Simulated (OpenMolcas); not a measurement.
# Ag³⁺ among point charges: CASSCF and CASPT2 levels and susceptibility

How does a field of 5 point charges split the states of Ag³⁺, and what χT follows?

Method: state-averaged CASSCF and CASPT2, spin-orbit coupling by RASSI with atomic mean-field integrals. Code: OpenMolcas 26.06.

## (1) Starting point

* Species: Ag³⁺ (silver, Z = 47, 44 electrons)
* Basis: ANO-RCC-VDZP [6s5p3d1f], 43 functions
* Scalar Hamiltonian: DKH2, point nucleus
* Inactive shells: 1s 2s 2p 3s 3p 3d 4s 4p
* Active space: 8 electrons in 5 orbitals (4d)
* Some configurations of this space: 4d⁸
* Orbitals: optimised for each spin and parity, averaged over all roots

The outer shells:

4d8
```
4d [↑↓][↑↓][↑↓][↑ ][↑ ]
```

The ion sits among 5 point charges of -1 e arranged as a square pyramid (C4v), 2.2 Å from the ion, with the axial distance 2.420 Å.

Each step is its own input file, run in one work folder so that later steps find the files of earlier ones. Only the result sections of each output are shown. Labels, J, g values, rates, χT and fits are worked out afterwards by a script from the matrices that RASSI stores.

## (2) Basis and integrals

Contents of a.inp:

```
&GATEWAY
Coord
1

Ag 0.0 0.0 0.0
Basis=ANO-RCC-VDZP
Group=NoSym
NoMove
AngMom=0.0 0.0 0.0
AMFI
XField
5 Angstrom 0
2.200000 0.000000 0.000000 -1.000000
0.000000 2.200000 0.000000 -1.000000
-2.200000 0.000000 0.000000 -1.000000
0.000000 -2.200000 0.000000 -1.000000
0.000000 0.000000 2.420000 -1.000000
&SEWARD
```

Run with:

```
$ OMP_NUM_THREADS=1 MOLCAS_MEM=1689 MOLCAS_PROJECT=a pymolcas a.inp > a.log
```

Output:

```text
Basis set label: AG.ANO-RCC...6S5P3D1F.

      Electronic valence basis set:
      ------------------
      Associated Effective Charge  47.000000 au
      Associated Actual Charge     47.000000 au
      Nuclear Model: Point charge

      Shell  nPrim  nBasis  Cartesian Spherical Contaminant
         s      21       6        X
         p      18       5        X
         d      13       3                 X
         f       6       1                 X
                  Relativistic Douglas-Kroll-Hess integrals:
                    - DKH order of Hamiltonian: 2
                    - DKH order of Properties : 0
                  Atomic mean-field integrals
```

## (3) CASSCF: triplets, 10 roots

Contents of a.inp:

```
&RASSCF
FileOrb=start.orb
Symmetry=1
Spin=3
nActEl=8 0 0
Inactive=18
Ras2=5
CIRoot=10 10 1
SDav=10
CIMx=300
Iter=120 100
PrWF=0.3
OrbListing=Nothing
MaxOrb=0
>>> COPY $Project.JobIph JOB001
```

Run with:

```
$ OMP_NUM_THREADS=1 MOLCAS_MEM=1689 MOLCAS_PROJECT=a pymolcas a.inp > a.log
```

start.orb holds the contracted functions of the basis, ordered by shell, or the orbitals of the step before.

Output, shortened:

```text
[...]
      Number of active orbitals                  5
[...]
      Spin quantum number                      1.0
[...]
      Active orbitals                            5
[...]
      Number of CSFs                            10
      Number of root(s) required                10
[...]
      Convergence after  8 iterations
[...]
      Natural orbitals and occupation numbers for root  1
      sym 1:   2.000000   2.000000   1.000000   2.000000   1.000000
      Natural orbitals and occupation numbers for root  2
      sym 1:   1.882364   1.117636   2.000000   1.882364   1.117636
      Natural orbitals and occupation numbers for root  3
      sym 1:   1.882364   1.882364   2.000000   1.117636   1.117636
::    RASSCF root number  1 Total energy:  -5313.21429819
::    RASSCF root number  2 Total energy:  -5313.21111632
::    RASSCF root number  3 Total energy:  -5313.21111632
[...]
::    RASSCF root number  7 Total energy:  -5313.20055982
::    RASSCF root number  8 Total energy:  -5313.14555136
::    RASSCF root number  9 Total energy:  -5313.12765714
::    RASSCF root number 10 Total energy:  -5313.12765714
```

## (4) Reference wave functions, singlets, 15 roots

Contents of a.inp:

```
&RASSCF
FileOrb=start.orb
Symmetry=1
Spin=1
nActEl=8 0 0
Inactive=18
Ras2=5
CIRoot=15 15 1
SDav=15
CIMx=300
Iter=120 100
PrWF=0.3
OrbListing=Nothing
MaxOrb=0
>>> COPY $Project.JobIph JOB002
```

Run with:

```
$ OMP_NUM_THREADS=1 MOLCAS_MEM=1689 MOLCAS_PROJECT=a pymolcas a.inp > a.log
```

Output, shortened:

```text
[...]
      Number of active orbitals                  5
[...]
      Spin quantum number                      0.0
[...]
      Active orbitals                            5
[...]
      Number of CSFs                            15
      Number of root(s) required                15
[...]
      Convergence after  7 iterations
[...]
      Natural orbitals and occupation numbers for root  1
      sym 1:   1.874371   1.874371   1.696634   1.804161   0.750462
      Natural orbitals and occupation numbers for root  2
      sym 1:   2.000000   1.177170   1.177170   1.822830   1.822830
      Natural orbitals and occupation numbers for root  3
      sym 1:   1.670482   1.329518   2.000000   1.670482   1.329518
::    RASSCF root number  1 Total energy:  -5313.15506420
::    RASSCF root number  2 Total energy:  -5313.14758091
::    RASSCF root number  3 Total energy:  -5313.14711403
[...]
::    RASSCF root number 12 Total energy:  -5313.10031649
::    RASSCF root number 13 Total energy:  -5313.10031649
::    RASSCF root number 14 Total energy:  -5313.09947304
::    RASSCF root number 15 Total energy:  -5312.97133964
```

## (5) RASSI: spin-orbit coupling between the states

Contents of a.inp:

```
&RASSI
NrOfJobIphs=2 10 15
1 2 3 4 5 6 7 8 9 10
1 2 3 4 5 6 7 8 9 10 11 12 13 14 15
IphNames
JOB001
JOB002
EJob
SpinOrbit
DIPRint=1.0
SOCoupling=1000.0
Subsets=2
Property=9
'ANGMOM' 1 'ANGMOM' 2 'ANGMOM' 3 'MLTPL  1' 1 'MLTPL  1' 2 'MLTPL  1' 3
'AMFI' 1 'AMFI' 2 'AMFI' 3
SOProperty=3
'ANGMOM' 1 'ANGMOM' 2 'ANGMOM' 3
```

Output, shortened:

```text
SPIN-FREE ENERGIES:
  (Shifted by EMIN (a.u.) =      -5313.2142981889)
 SF State       Relative EMIN(au)   Rel lowest level(eV)    D:o, cm**(-1)      L_eff
     1             0.0000000000        0.0000000000              0.0000         3.0
     2             0.0031818649        0.0865829543            698.3386         3.0
     3             0.0031818649        0.0865829543            698.3386         3.0
     4             0.0102764201        0.2796356360           2255.4135         3.0
     5             0.0124269554        0.3381546834           2727.4015         2.9
     6             0.0137383648        0.3738399509           3015.2225         3.0
     7             0.0137383648        0.3738399509           3015.2225         3.0
    11             0.0592339887        1.6118389454          13000.3578         2.3
    12             0.0667172739        1.8154695103          14642.7491         2.2
    13             0.0671841600        1.8281741263          14745.2187         2.1
[...]
Eigenvalues of complex Hamiltonian:
   -----------------------------------
  (Shifted by EMIN (a.u.) =      -5313.2142981889)
 SO State       Relative EMIN(au)   Rel lowest level(eV)    D:o, cm**(-1)     J-value
     1            -0.0114903445        0.0000000000              0.0000         3.0
     2            -0.0114903445        0.0000000000              0.0000         3.0
     3            -0.0108660394        0.0169882060            137.0191         3.5
     4            -0.0107032333        0.0214183864            172.7509         1.9
     5            -0.0101870481        0.0354645014            286.0405         1.6
     6            -0.0029844893        0.2314561101           1866.8194         3.5
     7            -0.0023353613        0.2491197848           2009.2866         3.7
     8            -0.0023353613        0.2491197848           2009.2866         3.7
     9            -0.0014067214        0.2743893622           2213.0995         3.8
    10             0.0085987610        0.5466524087           4409.0490         1.6
    11             0.0085987610        0.5466524087           4409.0490         1.6
[...]
```

Time for these steps: 3.3 s (1 thread, shared host).

States without spin-orbit coupling:

```tsv
state	degeneracy	E (cm-1)	free-ion L (%)
triplet	1	0	F (100)
triplet	2	698	F (99)
triplet	1	2255	F (100)
triplet	1	2727	F (93)
triplet	2	3015	F (99)
singlet	1	13000	D (87)
singlet	1	14643	D (92)
singlet	2	14745	D (96)
triplet	1	15088	P (93)
singlet	1	16325	D (97)
singlet	1	17891	G (100)
singlet	1	18481	G (88)
triplet	2	19016	P (99)
singlet	2	21778	G (97)
singlet	1	24023	G (92)
singlet	1	24476	G (97)
singlet	2	25016	G (98)
singlet	1	25201	G (99)
singlet	1	53323	S (99)
```

With spin-orbit coupling:

| E (cm-1) | Degeneracy | 2S+1 | g |
| --- | --- | --- | --- |
| 0.0 | 2 | 3 | 0.00 0.00 5.99 |
| 137.0 | 1 | 3 |  |
| 172.8 | 1 | 3 |  |
| 286.0 | 1 | 3 |  |
| 1867 | 1 | 3 |  |
| 2009 | 2 | 3 | 0.00 0.00 0.78 |
| 2213 | 1 | 3 |  |
| 4409 | 2 | 3 | 0.00 0.00 5.16 |
| 4702 | 1 | 3 |  |
| 5529 | 1 | 3 |  |
| 5632 | 2 | 3 | 0.00 0.00 0.83 |
| 6238 | 1 | 3 |  |
| 6730 | 1 | 3 |  |
| 7543 | 1 | 3 |  |
| 7760 | 1 | 3 |  |
| 7876 | 2 | 3 | 0.00 0.00 1.64 |
| 15115 | 2 | 3 | 0.00 0.00 2.89 |
| 15214 | 1 | 3 |  |
| 16460 | 1 | 1 |  |
| 17033 | 1 | 1 |  |
| 18691 | 1 | 3 |  |
| 20015 | 2 | 3 | 0.00 0.00 2.78 |
| 20619 | 1 | 1 |  |
| 21230 | 1 | 1 |  |

Principal g values are given for doublets only; a zero marks a field direction without first-order Zeeman splitting.

Powder χT (cm³ K/mol): 1.16 at 2 K, 1.22 at 5 K, 1.32 at 10 K, 1.51 at 20 K, 2.06 at 50 K, 2.65 at 100 K, 2.95 at 150 K, 3.11 at 200 K, 3.21 at 250 K, 3.28 at 300 K.

Orbitals of the lowest block (energies include the constant potential of the surroundings):

```tsv
shell	space	energy (hartree)	mean occupation	⟨r²⟩ (bohr²)
1s	inactive	-942.2381	2.000	0.00127
2s	inactive	-142.1361	2.000	0.0213
2p	inactive	-127.3606	6.000	0.0169
3s	inactive	-27.6462	2.000	0.154
3p	inactive	-22.6547	6.000	0.155
3d	inactive	-14.7590	10.000	0.142
4s	inactive	-4.5393	2.000	0.948
4p	inactive	-2.9878	6.000	1.12
4d	RAS2		8.000	1.94
```

## (6) CASPT2: IPEA 0.25, imaginary shift 0.1 (closed shells correlated: 4s 4p)

Contents of a.inp:

```
>>> COPY JOB001 $Project.JobIph
&CASPT2
Multistate=10 1 2 3 4 5 6 7 8 9 10
NoMult
Frozen=14
IPEA=0.25
Imaginary=0.1
MaxIter=60
WThr=0.0 0.3 0.05
PrWF=0.5
NoMix
>>> COPY JOB002 $Project.JobIph
&CASPT2
Multistate=15 1 2 3 4 5 6 7 8 9 10 11 12 13 14 15
NoMult
Frozen=14
IPEA=0.25
Imaginary=0.1
MaxIter=60
WThr=0.0 0.3 0.05
PrWF=0.5
NoMix
```

Output:

```text
Orbital specifications:
      -----------------------

      Symmetry species                           1
                                                 a
      Frozen orbitals                           14
      Inactive orbitals                          4
      Active orbitals                            5
      Secondary orbitals                        20
      Deleted orbitals                           0
      Number of basis functions                 43
Type of calculation                        SS-CASPT2
      Fock operator                              state-specific
      IPEA shift                                 0.25
      Real shift                                 0.00
      Imaginary shift                            0.10
      The input orbitals will be transformed to quasi-canonical
Reference energy:       -5313.2142981889
      E2 (Non-variational):      -0.2858670714
      Shift correction:          -0.0000965213
      E2 (Variational):          -0.2859635927
      Total energy:           -5313.5002617816
      Residual norm:              0.0000002603
      Reference weight:           0.95173
      Contributions to the CASPT2 correlation energy
      Active & Virtual Only:         -0.1365835130
      One Inactive Excited:          -0.1117688048
      Two Inactive Excited:          -0.0375147536
Reference energy:       -5313.2111163240
      E2 (Non-variational):      -0.2869963795
      Shift correction:          -0.0000984107
      E2 (Variational):          -0.2870947902
      Total energy:           -5313.4982111143
      Residual norm:              0.0000003738
      Reference weight:           0.95125
      Contributions to the CASPT2 correlation energy
      Active & Virtual Only:         -0.1372402848
      One Inactive Excited:          -0.1121446619
      Two Inactive Excited:          -0.0376114329
::    CASPT2 Root  1     Total energy:  -5313.50026178
::    CASPT2 Root  2     Total energy:  -5313.49821111
::    CASPT2 Root  3     Total energy:  -5313.49821111
::    CASPT2 Root  4     Total energy:  -5313.48929096
::    CASPT2 Root  5     Total energy:  -5313.49000501
::    CASPT2 Root  6     Total energy:  -5313.48622731
::    CASPT2 Root  7     Total energy:  -5313.48622731
::    CASPT2 Root  8     Total energy:  -5313.44023577
::    CASPT2 Root  9     Total energy:  -5313.42188751
::    CASPT2 Root 10     Total energy:  -5313.42188751
Orbital specifications:
      -----------------------

      Symmetry species                           1
                                                 a
      Frozen orbitals                           14
      Inactive orbitals                          4
      Active orbitals                            5
      Secondary orbitals                        20
      Deleted orbitals                           0
      Number of basis functions                 43
Type of calculation                        SS-CASPT2
      Fock operator                              state-specific
      IPEA shift                                 0.25
      Real shift                                 0.00
      Imaginary shift                            0.10
      The input orbitals will be transformed to quasi-canonical
Reference energy:       -5313.1550642002
      E2 (Non-variational):      -0.2963682677
      Shift correction:          -0.0001072297
      E2 (Variational):          -0.2964754974
      Total energy:           -5313.4515396976
      Residual norm:              0.0000002455
      Reference weight:           0.94916
      Contributions to the CASPT2 correlation energy
      Active & Virtual Only:         -0.1413786416
      One Inactive Excited:          -0.1122051667
      Two Inactive Excited:          -0.0427844594
Reference energy:       -5313.1475809150
      E2 (Non-variational):      -0.2965002030
      Shift correction:          -0.0001076266
      E2 (Variational):          -0.2966078297
      Total energy:           -5313.4441887446
      Residual norm:              0.0000002572
      Reference weight:           0.94905
      Contributions to the CASPT2 correlation energy
      Active & Virtual Only:         -0.1409798024
      One Inactive Excited:          -0.1124970283
      Two Inactive Excited:          -0.0430233723
::    CASPT2 Root  1     Total energy:  -5313.45153970
::    CASPT2 Root  2     Total energy:  -5313.44418874
::    CASPT2 Root  3     Total energy:  -5313.44524895
::    CASPT2 Root  4     Total energy:  -5313.44524894
::    CASPT2 Root  5     Total energy:  -5313.43669819
::    CASPT2 Root  6     Total energy:  -5313.42565326
::    CASPT2 Root  7     Total energy:  -5313.42179544
::    CASPT2 Root  8     Total energy:  -5313.40991303
::    CASPT2 Root  9     Total energy:  -5313.40991304
::    CASPT2 Root 10     Total energy:  -5313.39802845
::    CASPT2 Root 11     Total energy:  -5313.39639483
::    CASPT2 Root 12     Total energy:  -5313.39268617
::    CASPT2 Root 13     Total energy:  -5313.39268617
::    CASPT2 Root 14     Total energy:  -5313.39192994
::    CASPT2 Root 15     Total energy:  -5313.28822232
```

This run took 1.5 s in all on 1 thread, shared host.

SS-CASPT2: lowest energy less the reference's lowest, -0.2860 hartree; reference weights 0.945 to 0.952.

Spin-free states:

```tsv
state	degeneracy	E (cm-1)	free-ion L (%)
triplet	1	0	F (100)
triplet	2	450	F (99)
triplet	1	2251	F (93)
triplet	1	2408	F (100)
triplet	2	3080	F (99)
singlet	1	10693	D (87)
singlet	2	12074	D (96)
singlet	1	12307	D (92)
triplet	1	13174	P (93)
singlet	1	13951	D (97)
singlet	1	16375	G (100)
triplet	2	17201	P (99)
singlet	1	17221	G (88)
singlet	2	19829	G (97)
singlet	1	22438	G (92)
singlet	1	22796	G (97)
singlet	2	23610	G (98)
singlet	1	23776	G (99)
singlet	1	46537	S (99)
```

With spin-orbit coupling:

```tsv
E (cm-1)	Degeneracy	2S+1	g
0	1	3	
6	2	3	0.00 0.00 5.66
140	1	3	
160	1	3	
1970	2	3	0.00 0.00 0.64
2010	1	3	
2020	1	3	
4340	2	3	0.00 0.00 5.08
4600	1	3	
5550	2	3	0.00 0.00 0.93
5570	1	3	
6360	1	3	
6570	1	3	
7010	1	3	
7580	2	3	0.00 0.00 1.34
7640	1	3	
13200	2	3	0.00 0.00 2.75
13580	1	3	
14620	1	1	
15090	1	1	
16770	1	3	
17980	2	3	0.00 0.00 2.83
19200	1	1	
19880	1	1
```

Powder χT (cm³ K/mol): 0.58 at 2 K, 1.15 at 5 K, 1.45 at 10 K, 1.73 at 20 K, 2.33 at 50 K, 2.90 at 100 K, 3.14 at 150 K, 3.25 at 200 K, 3.32 at 250 K, 3.36 at 300 K.

## (7) The methods side by side

A. CASSCF
B. SS-CASPT2, IPEA 0.25, imaginary shift 0.1 (closed shells correlated: 4s 4p)

```tsv
method	ground state	first state of that spin (cm-1)	first gap with spin-orbit (cm-1)	χT at 300 K
A	triplet	triplet 698.3	137.0	3.28
B	triplet	triplet 450.1	5.6	3.36
```

## (8) Summary of results

```
                                            quantity                                                                        value
                                              method  SS-CASPT2, IPEA 0.25, imaginary shift 0.1 (closed shells correlated: 4s 4p)
                              spin-free ground state                                          triplet, 1-fold in its orbital part
first state of the same spin within the active space                                                          triplet at 450 cm⁻¹
                                        lowest level                                                                       1-fold
                                          next level                                                                     5.6 cm⁻¹
                                         χT at 300 K                                                               3.36 cm³ K/mol
                           effective moment at 300 K                                                                      5.19 μB
```

Cost by method:

```tsv
method	time of its own steps	time with the reference
A. CASSCF	3.3 s	3.3 s
B. SS-CASPT2, IPEA 0.25, imaginary shift 0.1, +4s 4p	1.5 s	4.8 s
```

Times are of one thread on a shared host.

What this shows: The spin-free ground state (triplet) comes to 100 % from free-ion F terms and keeps the highest spin of the shell. χT at 300 K is 3.36, against 1.00 cm³ K/mol for the spin alone, so orbital moment adds to it. Point charges leave out covalency, so the field and the spin state can differ from those of real complexes. This is an electrostatic model: the charges have no orbitals.
